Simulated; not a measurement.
# BaNi2P4: a trial structure relaxed

Aim: relax BaNi2P4 from this start, structure listed in a database for this formula (I4/mmm, No. 139), and see where it ends.

Program: an electronic-structure code. Level of theory: DFT PBE, scalar-relativistic, plane waves, PAW. These are calculated values, not measurements.

### 1 Starting point

It takes space group I4/mmm (No. 139, tetragonal). The conventional cell has a = 6.531 Å, b = 6.531 Å, c = 5.765 Å, α = 90.00°, β = 90.00°, γ = 90.00°. Ba (site symmetry 4/mmm) is surrounded by 16 P at 3.29 to 3.67 Å and 8 Ni at 3.57 Å. Around Ni (site symmetry -4m2) lie 4 P at 2.21 Å. Around P (site symmetry m2m) lie 2 Ni at 2.21 Å and 2 P at 2.24 Å and 2 Ba at 3.29 Å.

Coordinates:

```cif
data_structure
_symmetry_space_group_name_H-M 'I4/mmm'
_symmetry_Int_Tables_number 139
_cell_length_a 6.5314
_cell_length_b 6.5314
_cell_length_c 5.7649
_cell_angle_alpha 90.000
_cell_angle_beta 90.000
_cell_angle_gamma 90.000
_cell_volume 245.92
loop_
_atom_site_label
_atom_site_type_symbol
_atom_site_symmetry_multiplicity
_atom_site_Wyckoff_symbol
_atom_site_fract_x
_atom_site_fract_y
_atom_site_fract_z
_atom_site_occupancy
Ba1 Ba 2 a 0.00000 0.00000 0.00000 1
Ni1 Ni 4 d 0.50000 0.00000 0.25000 1
P1 P 8 j 0.00000 0.24285 0.50000 1
```

### 2 Quick check of gap, pressure and forces

The input, input.yaml:

```yaml
crystal:
  lattice:
    - [-3.2656907027, 3.2656907027, 2.8824266793]
    - [3.2656907027, -3.2656907027, 2.8824266793]
    - [3.2656907027, 3.2656907027, -2.8824266793]
  atoms:
    - { symbol: Ba, position: [0.0, 0.0, 0.0] }
    - { symbol: Ni, position: [0.25, 0.75, 0.5], spin: 2.0 }
    - { symbol: Ni, position: [0.75, 0.25, 0.5], spin: 2.0 }
    - { symbol: P, position: [0.74285339, 0.5, 0.24285339] }
    - { symbol: P, position: [0.5, 0.74285339, 0.24285339] }
    - { symbol: P, position: [0.5, 0.25714661, 0.75714661] }
    - { symbol: P, position: [0.25714661, 0.5, 0.75714661] }
basis:
  ecutwfc: 420
kpoints:
  mp_grid: { grid: [4, 4, 4] }
hamiltonian:
  xc: pbe
scf:
  occupations: { method: gaussian, width: 0.1 }
  lower_state_search: "off"
output:
  forces: true
  stress: true
  eigenvalues: true
  populations: true
magnetization:
  spin_polarized: true
```

Started as:

```
> dft run input.yaml --threads 1 --pin off --max-ram 2560MiB --backend cpu --events-out ev --progress --plain --runs-dir out
```

Output, shortened:

```text
Warning: RAYON_NUM_THREADS=1 ignored (pool sized by the plan → 1); use --threads N
[...]
Pseudopotentials: kind: paw
Pseudopotential: Ba, paw, valence charge 10, recommended cutoff 420 eV (normal), Ba.paw
Pseudopotential: Ni, paw, valence charge 18, recommended cutoff 420 eV (normal), Ni.paw
Pseudopotential: P, paw, valence charge 5, recommended cutoff 420 eV (normal), P.paw
Functional definition: PBE
[...]
Crystal: 7 atoms, lattice volume = 122.961 Å³
Basis set: ecut = 420 eV, 2393 PW (Γ), exchange–correlation on 80×80×80 points (8 copies of the dense FFT grid, shifted against one another)
Bands: 42, of which v1, the nominal top of the filled ones, is band 33 counted from 1 (32 counted from 0)
Symmetry: 16 space group operations
Space group: I4/mmm (ITA 139), of the structure as read, at distance tolerance 5.0e-5 Å
Magnetic group: BNS 139.531 (UNI 1191), of the structure as read, at distance tolerance 5.0e-5 Å
k-points: 13 of 64
[...]
Starting moments: Σ|m| = 4 μB on 2 of 7 sites
[...]
SCF iter   1: F=—  HF=-20656.587449 eV  |F-HF|=—  |Δ(HF+E_count)|=         —  Δρ=1.13e-1 (↑1.13e-1 ↓2.39e-2)  dr2=1.11e1  dr2_m=4.16e0  M=1.328 μB ∫|m|=2.222 μB  β_m=0.30  ethr=3.10e-3  ⟨swp⟩=10.7  Hψ=5806  notcnv=0
[...]
spin=Collinear: Kerker preconditioning applied to the charge; magnetization (m = ρ↑ − ρ↓) channel mixes plain (no charge-response kernel on spin).
[...]
spin=Collinear: Resta preconditioning applied to the charge; magnetization (m = ρ↑ − ρ↓) channel mixes plain (no charge-response kernel on spin).
[...]
WARN: the starting moments were not kept: the SCF closed with an absolute magnetisation of 2.6e-6 μB, where they sum to 4 μB in size (2 sites). That is at most 0.1 of that sum. Measured as dr2_m measures the in/out step, that magnetisation stands 5.0e-13 eV from none, at or under the [...]
SCF converged after 15 iterations
Magnetization: 0.0000 μB (33.0000 up, 33.0000 down)
Absolute magnetization: 0.0000 μB (∫|ρ↑−ρ↓|, with the PAW one-centre terms)
Spin contamination: 0.0000 ħ² per cell (⟨S²⟩ above its minimum at these occupations)
[...]
Free energy (F): -20656.563481 eV
[...]
E sigma→0 (E₀):  -20656.555080 eV
Entropy (-TS):   -0.016803 eV (-2.400 meV/atom)
Fermi energy:    11.276711 eV
[...]
--- Forces (eV/Å), atoms counted from 1 ---
  atom   1  Ba    -0.00000000     0.00000000    -0.00000000
  atom   2  Ni     0.00000000    -0.00000000     0.00000000
  atom   3  Ni     0.00000000     0.00000000     0.00000000
  atom   4  P      0.00000000     0.06124026    -0.00000000
  atom   5  P      0.06124026     0.00000000     0.00000000
  atom   6  P     -0.06124026     0.00000000    -0.00000000
  atom   7  P      0.00000000    -0.06124026     0.00000000
[...]
--- Stress (GPa, compression-positive) ---
        1.511057       0.000000      -0.000000
        0.000000       1.511057       0.000000
        0.000000       0.000000       2.058593
  P = ⅓ Tr σ = 1.6936 GPa (16.936 kbar)
--- Band table (eV; the first three rows and the last of 26) ---
[...]
--- Löwdin populations: 7 sites ---
  site symbol       q [e]    m [muB]
     0     Ba      8.3775     0.0000
     1     Ni     17.5716     0.0000
     2     Ni     17.5716     0.0000
     3      P      5.3125     0.0000
     4      P      5.3125     0.0000
     5      P      5.3125     0.0000
     6      P      5.3125     0.0000
  spilling = 0.018625 (of n_electrons = 66.000000)
```

It took 21 s on 1 thread of Arm Neoverse V1, shared host; peak memory 0.46 GiB.

Per atom:

```
atom  Löwdin electrons
 Ba1              8.38
 Ni2             17.57
 Ni3             17.57
  P4              5.31
  P5              5.31
  P6              5.31
  P7              5.31
```

The Löwdin counts miss 1.23 of the 66 electrons, which the atomic orbitals do not span, so they are no charges.

The probe gives pressure 1.7 GPa, largest force 0.06 eV/Å, gap on this mesh none (metal). The gap decides the next run's mesh: 10×10×10 points.

(Part 1 of 2 ends here.)
